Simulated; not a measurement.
# Ta5As4: structure and electronic properties, part 3 of 4

Aim: for Ta5As4, relax cell and atoms, compute bands, density of states and charges and compare with the cell as listed.

DFT PBE, scalar-relativistic, plane waves, PAW. Earlier steps stand in the parts before.

### 4 Electronic structure at the relaxed geometry

File input.yaml:

```yaml
crystal:
  lattice:
    - [-4.945674301, 4.945674301, 1.7223091153]
    - [4.945674301, -4.945674301, 1.7223091153]
    - [4.945674301, 4.945674301, -1.7223091153]
  atoms:
    - { symbol: Ta, position: [0.0, 0.0, 0.0] }
    - { symbol: Ta, position: [0.3684225519, 0.3057503569, 0.6741729089] }
    - { symbol: Ta, position: [0.3057503569, 0.6315774481, 0.937327805] }
    - { symbol: Ta, position: [0.6315774481, 0.6942496431, 0.3258270911] }
    - { symbol: Ta, position: [0.6942496431, 0.3684225519, 0.062672195] }
    - { symbol: As, position: [0.2847248678, 0.0521312376, 0.3368561054] }
    - { symbol: As, position: [0.0521312376, 0.7152751322, 0.7674063699] }
    - { symbol: As, position: [0.7152751322, 0.9478687624, 0.6631438946] }
    - { symbol: As, position: [0.9478687624, 0.2847248678, 0.2325936301] }
basis:
  ecutwfc: 420
kpoints:
  mp_grid: { grid: [12, 12, 12] }
  band_path:
    path:
      - [[0.0, 0.0, 0.0], [-0.5, 0.5, 0.0], [-0.5, 0.5, 0.5], [0.0, 0.0, 0.0], [-0.28031874, -0.28031874, 0.28031874]]
      - [[-0.71968126, 0.28031874, 0.71968126], [-0.5, 0.5, 0.5]]
      - [[-0.5, 0.5, 0.0], [-0.75, 0.25, 0.25], [-0.5, 0.0, 0.5], [0.0, 0.0, 0.0]]
    npoints: 14
hamiltonian:
  xc: pbe
scf:
  occupations: { method: gaussian, width: 0.1 }
  n_extra_bands: 22
output:
  forces: true
  stress: true
  eigenvalues: true
  populations: true
  dos: { projected: true, de: 0.02, nscf_kmesh: { grid: [18, 18, 18] } }
  bader: true
  write_density: true
  write_potential: true
  elf: true
  volumetric_format: npy
```

Started as:

```bash
> dft run input.yaml --threads 2 --pin off --max-ram 5120MiB --backend cpu --events-out ev --progress --plain --runs-dir out
```

The program printed:

```text
Warning: RAYON_NUM_THREADS=2 ignored (pool sized by the plan → 2); use --threads N
basis.fft_grid_basis auto: the FFT boxes are laid along the combinations [[1, 1, 0], [0, 1, 0], [0, 0, 1]] of the cell's own vectors, 3.445, 7.203 and 7.203 Å long. The dense box has 24×50×50 points. Along the cell's own vectors, as sized, it would have 50×50×50, 2.08 times as many. Of the 8 symmetry operations that the crystal satisfies within crystal.symmetry.tolerance (time reversal apart; of a slab, those that keep its plane) the dense box along the cell's own vectors carries 8, and the one as laid loses 6 of those. basis.fft_grid_basis: typed keeps the cell's own vectors: state it where this run's energies or levels are differenced outside the engine with another run's, or held beside a run that keeps those vectors. Those combinations have planes normal to reciprocal vector 3, as the cell's own vectors have. Each planar average written beside output.write_density, output.write_potential has a row for each plane of the box: 50. The volumetric files lie along those combinations, not along the cell's own vectors: a cube or XSF file states them, and fields.json those of NumPy files.
scf.n_extra_bands = 22 over 63 filled bands (N_el = 125.0): the run solves 85 bands
Engine: dft, x86_64-unknown-linux-gnu
Pseudopotentials: kind: paw
Pseudopotential: Ta, paw, valence charge 13, recommended cutoff 420 eV (normal), Ta.paw
Pseudopotential: As, paw, valence charge 15, recommended cutoff 420 eV (normal), As.paw
Functional definition: PBE
  parameter kappa = 0.804
  parameter beta = 0.06672455060314922
  exchange = pbe_x(kappa = kappa, mu = beta*pi^2/3)
  correlation = pbe_c(beta = beta)
Crystal: 9 atoms, lattice volume = 168.509 Å³
Basis set: ecut = 420 eV, 3289 PW (Γ), FFT grids on a1+a2, a2, a3, exchange–correlation on 48×100×100 points (8 copies of the dense FFT grid, shifted against one another)
Bands: 85, of which v1, the nominal top of the filled ones, is band 63 counted from 1 (62 counted from 0)
Symmetry: 8 space group operations
Space group: I4/m (ITA 87), of the structure as read, at distance tolerance 5.5e-5 Å
k-points: 242 of 1728
Non-local potential: Ta, projectors of the file, l = 0: 3, l = 1: 2, l = 2: 2, l = 3: 1
Non-local potential: As, projectors of the file, l = 0: 2, l = 1: 2, l = 2: 3, l = 3: 1
PAW form: soft (Blöchl's): semilocal exchange-correlation on the pseudo side does not see the compensation charge
PAW one-centre angular grid: Ta, 590 points (default); XC on 64 Gauss nodes
PAW one-centre angular grid: As, 590 points (default); XC on 64 Gauss nodes
Initial density: superposition of atomic densities (neutral atoms: chi_scale 0, normalization atom), corrected by the library's trained network
Initial wavefunctions: pseudopotential atomic-orbital guess
Functional: x = pbe(κ = 0.804, μ = 0.2195149727645171), c = pbe(β = 0.06672455060314922)
SCF iter   1: F=—  HF=-69090.507510 eV  |F-HF|=—  |Δ(HF+E_count)|=         —  Δρ=2.56e-3  dr2=5.31e-3  ethr=1.77e-3  ⟨swp⟩=5.8  Hψ=77866  notcnv=0  defer=600
preconditioner: auto → LDOS  [metal: Δε(μ)=0.003 eV  Ē_g=8.214 eV  σ=0.100 eV  W_gap=0.01  n_scr=48 (ndim 8)  ℏωp=19.2 eV  f_vac=0.027  D(μ)=2.91/eV (n_scr^D=8)  β→1.0]
SCF iter   2: F=—  HF=-69090.510422 eV  |F-HF|=—  |Δ(HF+E_count)|=   2.91e-3  Δρ=6.14e-4  dr2=1.55e-3  ethr=4.25e-6  ⟨swp⟩=2.0  Hψ=38866  notcnv=0  defer=766
SCF iter   3: F=—  HF=-69090.510208 eV  |F-HF|=—  |Δ(HF+E_count)|=   2.13e-4  Δρ=3.25e-4  dr2=8.08e-4  ethr=1.24e-6  ⟨swp⟩=2.0  Hψ=30674  notcnv=0  defer=766
SCF iter   4: F=—  HF=-69090.510099 eV  |F-HF|=—  |Δ(HF+E_count)|=   1.09e-4  Δρ=1.48e-4  dr2=8.12e-5  ethr=6.46e-7  ⟨swp⟩=2.0  Hψ=20486  notcnv=0  defer=766
SCF iter   5: F=—  HF=-69090.510080 eV  |F-HF|=—  |Δ(HF+E_count)|=   1.94e-5  Δρ=3.67e-5  dr2=5.95e-6  ethr=6.49e-8  ⟨swp⟩=3.0  Hψ=30511  notcnv=0  defer=766
SCF iter   6: F=—  HF=-69090.510078 eV  |F-HF|=—  |Δ(HF+E_count)|=   1.21e-6  Δρ=6.15e-6  dr2=1.16e-7  ethr=4.76e-9  ⟨swp⟩=2.0  Hψ=21452  notcnv=0  defer=766
SCF iter   7: F=-69090.510078 eV  HF=-69090.510078 eV  |F-HF|=1.16e-10  |Δ(HF+E_count)|=   1.23e-8  Δρ=1.21e-6  dr2=2.04e-9  ethr=8.00e-11  ⟨swp⟩=15.3  Hψ=143932  notcnv=0
SCF 1 converged in 7 iterations: F = -69090.510078 eV  dr2 = 2.04e-9
NSCF: frozen V_eff on 115 k-points
NSCF: frozen V_eff on 780 k-points
SCF converged after 7 iterations
Free energy (F): -69090.510078 eV
Harris-Foulkes:  -69090.510078 eV  (|F-HF|=1.16e-10)
Internal energy: -69090.495548 eV  (E = F + TS)
E sigma→0 (E₀):  -69090.502813 eV
Entropy (-TS):   -0.014531 eV (-1.615 meV/atom)
Fermi energy:    15.607058 eV
--- Per-component energies (eV) ---
  E_band       = -1372.952945
  E_kinetic    = 2248.891275
  E_local      = -9753.636627  (includes V_loc(G=0)·N_el)
  E_nonlocal   = -2607.987222
  E_hartree    = 4862.533441
  E_xc         = -1413.219610
  E_vxc        = -1343.001601  (∫ρ·V_xc dr)
  E_paw        = -49327.113841  (= ΣΔE_a)
  E_vpaw       = 357.712236  (= ΣTr[D̂ρ^β])
  E_aug_tail   = 0.000811  (compensation charges beyond the density's cutoff)
  E_ewald      = -13099.963775
  E_smearing   = -0.014531  (= −TS)
  E_closure    = -0.000000  (closes the sum)
  Σ components = -69090.510078   (vs F -69090.510078, Δ=0.00e0)
--- Forces (eV/Å), atoms counted from 1 ---
  atom   1  Ta     0.00000000     0.00000000     0.00000000
  atom   2  Ta     0.00005415     0.00262931    -0.00000000
  atom   3  Ta    -0.00262931     0.00005415     0.00000000
  atom   4  Ta    -0.00005415    -0.00262931    -0.00000000
  atom   5  Ta     0.00262931    -0.00005415     0.00000000
  atom   6  As    -0.00078430     0.00153201    -0.00000000
  atom   7  As    -0.00153201    -0.00078430     0.00000000
  atom   8  As     0.00078430    -0.00153201     0.00000000
  atom   9  As     0.00153201     0.00078430     0.00000000
  max |Σ_I F_I| component: 5.85e-18 eV/Å
--- Stress (GPa, compression-positive) ---
        0.012082       0.000000       0.000000
       -0.000000       0.012082       0.000000
        0.000000       0.000000       0.005008
  P = ⅓ Tr σ = 0.0097 GPa (0.097 kbar)
--- Band table (eV; the first three rows and the last of 242) ---
  k-point 0: bands = ["-52.2719", "-52.2591", "-52.2461", "-52.2461", "-51.8200", "-19.8706", "-19.8667", "-19.8664", "-19.8663", "-19.8663", "-19.8650", "-19.8650", "-19.8623", "-19.8472", "-19.8442", "-19.8396", "-19.8396", "-19.8349", "-19.8349", "-19.8335", "-19.8306", "-19.8299", "-19.8222", "-19.8190", "-19.8190", "-18.9833", "-18.9711", "-18.9711", "-18.8930", "-18.7727", "-18.7710", "-18.7710", "-18.7673", "-18.7673", "-18.7654", "-18.7059", "-18.6753", "-18.2109", "-18.2109", "-18.1384", "2.6054", "4.1493", "4.1493", "4.7973", "8.8352", "9.5874", "10.2709", "10.2709", "11.8725", "12.8636", "12.9029", "13.0564", "13.0564", "13.3576", "13.5061", "13.5061", "14.4439", "14.4439", "14.4521", "14.8748", "15.1317", "15.1317", "15.2177", "16.1604", "16.9210", "16.9824", "17.6540", "18.3127", "18.3127", "18.6160", "18.6557", "18.6557", "18.6984", "18.9248", "19.1012", "19.2087", "19.2087", "19.8430", "20.0107", "20.5023", "20.5023", "21.1904", "21.1904", "21.2140", "21.7265"]
  k-point 1: bands = ["-52.2717", "-52.2593", "-52.2462", "-52.2461", "-51.8200", "-19.8707", "-19.8668", "-19.8666", "-19.8664", "-19.8663", "-19.8652", "-19.8648", "-19.8622", "-19.8471", "-19.8442", "-19.8395", "-19.8395", "-19.8358", "-19.8351", "-19.8325", "-19.8305", "-19.8296", "-19.8224", "-19.8189", "-19.8189", "-18.9919", "-18.9721", "-18.9646", "-18.8908", "-18.7865", "-18.7798", "-18.7710", "-18.7678", "-18.7600", "-18.7565", "-18.6940", "-18.6756", "-18.2143", "-18.2109", "-18.1387", "2.6248", "4.1090", "4.1601", "4.7904", "8.8643", "9.5833", "10.2416", "10.3381", "11.8600", "12.7737", "12.9054", "13.0236", "13.1360", "13.3924", "13.4913", "13.5252", "14.2535", "14.3961", "14.5795", "14.9763", "15.0411", "15.1507", "15.3154", "16.1789", "16.9163", "16.9587", "17.5650", "18.2257", "18.2566", "18.2936", "18.6269", "18.6523", "18.8074", "18.9431", "19.2175", "19.3035", "19.3632", "19.8758", "20.1099", "20.4998", "20.5096", "20.8603", "21.2239", "21.5501", "21.7560"]
  k-point 2: bands = ["-52.2712", "-52.2598", "-52.2462", "-52.2461", "-51.8200", "-19.8710", "-19.8670", "-19.8669", "-19.8664", "-19.8664", "-19.8656", "-19.8644", "-19.8621", "-19.8469", "-19.8444", "-19.8394", "-19.8393", "-19.8370", "-19.8357", "-19.8312", "-19.8303", "-19.8289", "-19.8229", "-19.8189", "-19.8187", "-19.0063", "-18.9741", "-18.9554", "-18.8856", "-18.7996", "-18.7969", "-18.7711", "-18.7688", "-18.7564", "-18.7414", "-18.6767", "-18.6676", "-18.2241", "-18.2109", "-18.1396", "2.6824", "3.9978", "4.1921", "4.7664", "8.9432", "9.5919", "10.1583", "10.5139", "11.8321", "12.6088", "12.9155", "12.9748", "13.2578", "13.4112", "13.4484", "13.5770", "14.0587", "14.3209", "14.6761", "14.9378", "15.1545", "15.2088", "15.4357", "16.2437", "16.8986", "16.8996", "17.3450", "17.7601", "18.1518", "18.2565", "18.4949", "18.6598", "18.9011", "18.9298", "19.2549", "19.4475", "19.7382", "19.9507", "20.2961", "20.5143", "20.5499", "20.7068", "21.3056", "21.7561", "21.8377"]
  k-point 241: bands = ["-52.2634", "-52.2634", "-52.2548", "-52.2419", "-51.8199", "-19.8730", "-19.8730", "-19.8684", "-19.8662", "-19.8647", "-19.8647", "-19.8640", "-19.8627", "-19.8450", "-19.8450", "-19.8441", "-19.8420", "-19.8325", "-19.8308", "-19.8308", "-19.8282", "-19.8282", "-19.8238", "-19.8203", "-19.8175", "-19.0291", "-19.0291", "-18.9590", "-18.8535", "-18.8435", "-18.8243", "-18.8243", "-18.7484", "-18.6892", "-18.6892", "-18.6463", "-18.5446", "-18.2728", "-18.2728", "-18.1485", "3.6790", "3.6790", "3.8414", "3.9695", "9.5695", "10.1376", "10.9129", "10.9708", "10.9708", "12.0995", "12.6046", "12.6046", "13.1928", "13.2586", "13.3388", "13.3388", "14.1139", "14.6521", "14.6521", "15.2986", "15.3031", "15.5252", "15.9753", "15.9753", "16.7266", "16.8333", "16.8333", "16.9989", "17.0932", "17.3108", "18.1623", "18.2369", "18.2369", "18.4172", "19.5550", "20.2780", "20.2780", "20.9642", "20.9642", "21.4963", "21.4963", "22.0093", "22.5098", "22.6501", "22.8801"]
--- Löwdin populations: 9 sites ---
  site symbol       q [e]
     0     Ta     12.7635
     1     Ta     12.7239
     2     Ta     12.7239
     3     Ta     12.7239
     4     Ta     12.7239
     5     As     15.1827
     6     As     15.1827
     7     As     15.1827
     8     As     15.1827
  spilling = 0.004882 (of n_electrons = 125.000000)
--- Bader charges: 9 sites ---
  site symbol  charge [e]  shift [e]
     0     Ta      0.4535     0.0002
     1     Ta      0.8779     0.0027
     2     Ta      0.8780     0.0027
     3     Ta      0.8780     0.0027
     4     Ta      0.8779     0.0027
     5     As     -0.9913     0.0028
     6     As     -0.9913     0.0028
     7     As     -0.9913     0.0028
     8     As     -0.9913     0.0028
  estimated error of the sums over rays = 7.2e-4 e
```

It took 3.9 min on 2 threads of Intel Xeon 6975P-C (Granite Rapids), shared host; peak memory 3.5 GiB.

Per atom:

| atom | Löwdin electrons | Bader charge (e) | Bader volume (Å³) |
| --- | --- | --- | --- |
| Ta1 | 12.76 | +0.45 | 16.0 |
| Ta2 | 12.72 | +0.88 | 15.7 |
| Ta3 | 12.72 | +0.88 | 15.7 |
| Ta4 | 12.72 | +0.88 | 15.7 |
| Ta5 | 12.72 | +0.88 | 15.7 |
| As6 | 15.18 | -0.99 | 22.5 |
| As7 | 15.18 | -0.99 | 22.5 |
| As8 | 15.18 | -0.99 | 22.5 |
| As9 | 15.18 | -0.99 | 22.5 |

The Löwdin counts miss 0.61 of the 125 electrons, which the atomic orbitals do not span, so they are no charges.

bands.tsv at the labelled points (eV, zero at the Fermi level; the bands nearest the Fermi level):

```tsv
point	band 60	band 61	band 62	band 63	band 64	band 65	band 66	band 67
Γ	-0.73	-0.47	-0.47	-0.39	0.55	1.31	1.38	2.05
X	-0.73	-0.09	-0.06	0.23	0.62	1.03	1.06	1.28
M	-0.31	-0.30	-0.08	0.37	0.37	1.12	1.23	1.23
Γ	-0.73	-0.47	-0.47	-0.39	0.55	1.31	1.38	2.05
Z	-1.28	-0.99	-0.40	-0.40	0.45	1.06	2.73	2.73
Z0	-1.28	-0.99	-0.40	-0.40	0.45	1.06	2.73	2.73
M	-0.31	-0.30	-0.08	0.37	0.37	1.12	1.23	1.23
X	-0.73	-0.09	-0.06	0.23	0.62	1.03	1.06	1.28
P	-1.48	-1.12	-0.69	-0.69	1.07	1.41	2.45	2.62
N	-1.39	-1.07	-0.72	-0.71	1.26	1.28	2.13	2.74
Γ	-0.73	-0.47	-0.47	-0.39	0.55	1.31	1.38	2.05
```

Counts of states by energy window (eV from the Fermi level), total and by projection:

```csv
from,to,total,Ta 6s,Ta 5d,As 4p
-6,-5,4.93,0.88,1.47,2.28
-5,-4,3.74,0.29,1.28,1.97
-4,-3,7.28,0.25,3.13,3.55
-3,-2,7.65,0.15,3.73,3.36
-2,-1,7.55,0.23,5.67,1.28
-1,0,4.87,0.06,3.84,0.77
0,1,3.29,0.05,2.59,0.49
1,2,5.14,0.18,3.94,0.68
2,3,8.00,0.28,6.10,1.00
3,4,8.83,0.62,6.03,1.35
4,5,6.76,0.56,3.94,1.50
```

The solved bands begin to run out at 5.9 eV, so nothing above is shown.

Below -6 eV lie 89 or so more states.

Axes a, b and c in the maps are those of this run's conventional cell (a, b, c = 9.891, 9.891, 3.445 Å).

Density in a lattice plane of the grid's cell (edges 9.89 and 9.89 Å, at 0.000 of the third edge), which holds Ta and As.

Ten even steps from ' ' (0.02 e/Å³) to '@' (28.77 e/Å³):
```
....        ==@@::                            ..
            ..::                                
                                                
                                                
                ....                        ::==
..              ......                      ==%%
                ......          ......          
                                ......          
                                                
                                                
                                                
            ......                              
            ......          ......              
..%%==                      ......              
  ==::                        ....              
                                                
                                                
                                  ::..          
....                            ::@@==        ..
....          ..                  ..          ..
```
Columns run along the first of these edges and rows up along the second, over one cell in 24 and 20 even steps from the bottom left corner. Atoms in the plane (fractional): Ta at (0.00, 0.00), Ta at (0.31, 0.37), Ta at (0.63, 0.31), Ta at (0.69, 0.63), Ta at (0.37, 0.69), As at (0.05, 0.28), As at (0.72, 0.05), As at (0.95, 0.72), As at (0.28, 0.95).

ELF in the same plane.

Values, 12 rows by 12 columns:
```
0.45 0.21 0.55 0.27 0.51 0.62 0.04 0.05 0.44 0.52 0.41 0.21
0.45 0.41 0.42 0.58 0.50 0.23 0.19 0.10 0.18 0.38 0.42 0.55
0.48 0.52 0.38 0.20 0.69 0.67 0.22 0.25 0.12 0.20 0.58 0.27
0.64 0.44 0.18 0.12 0.62 0.68 0.21 0.17 0.62 0.69 0.50 0.51
0.55 0.05 0.10 0.25 0.17 0.20 0.54 0.20 0.68 0.67 0.23 0.62
0.02 0.04 0.19 0.22 0.21 0.54 0.44 0.54 0.21 0.22 0.19 0.04
0.55 0.62 0.23 0.67 0.68 0.20 0.54 0.20 0.17 0.25 0.10 0.05
0.64 0.51 0.50 0.69 0.62 0.17 0.21 0.68 0.62 0.12 0.18 0.44
0.48 0.27 0.58 0.20 0.12 0.25 0.22 0.67 0.69 0.20 0.38 0.52
0.45 0.55 0.42 0.38 0.18 0.10 0.19 0.23 0.50 0.58 0.42 0.41
0.45 0.21 0.41 0.52 0.44 0.05 0.04 0.62 0.51 0.27 0.55 0.21
0.00 0.45 0.45 0.48 0.64 0.55 0.02 0.55 0.64 0.48 0.45 0.45
```
Columns run along the first of these edges and rows up along the second, over one cell in 12 and 12 even steps from the bottom left corner. Atoms in the plane (fractional): Ta at (0.00, 0.00), Ta at (0.31, 0.37), Ta at (0.63, 0.31), Ta at (0.69, 0.63), Ta at (0.37, 0.69), As at (0.05, 0.28), As at (0.72, 0.05), As at (0.95, 0.72), As at (0.28, 0.95).

Both are smooth fields of the valence electrons: close to the nuclei they are not physical.

Maxima of ELF outside the ion cores: 0.73 beside As, off the lines to its neighbours, 1.0 Å from As; 0.56 between the atoms, 1.8 Å from Ta.

[end of part 3 of 4]
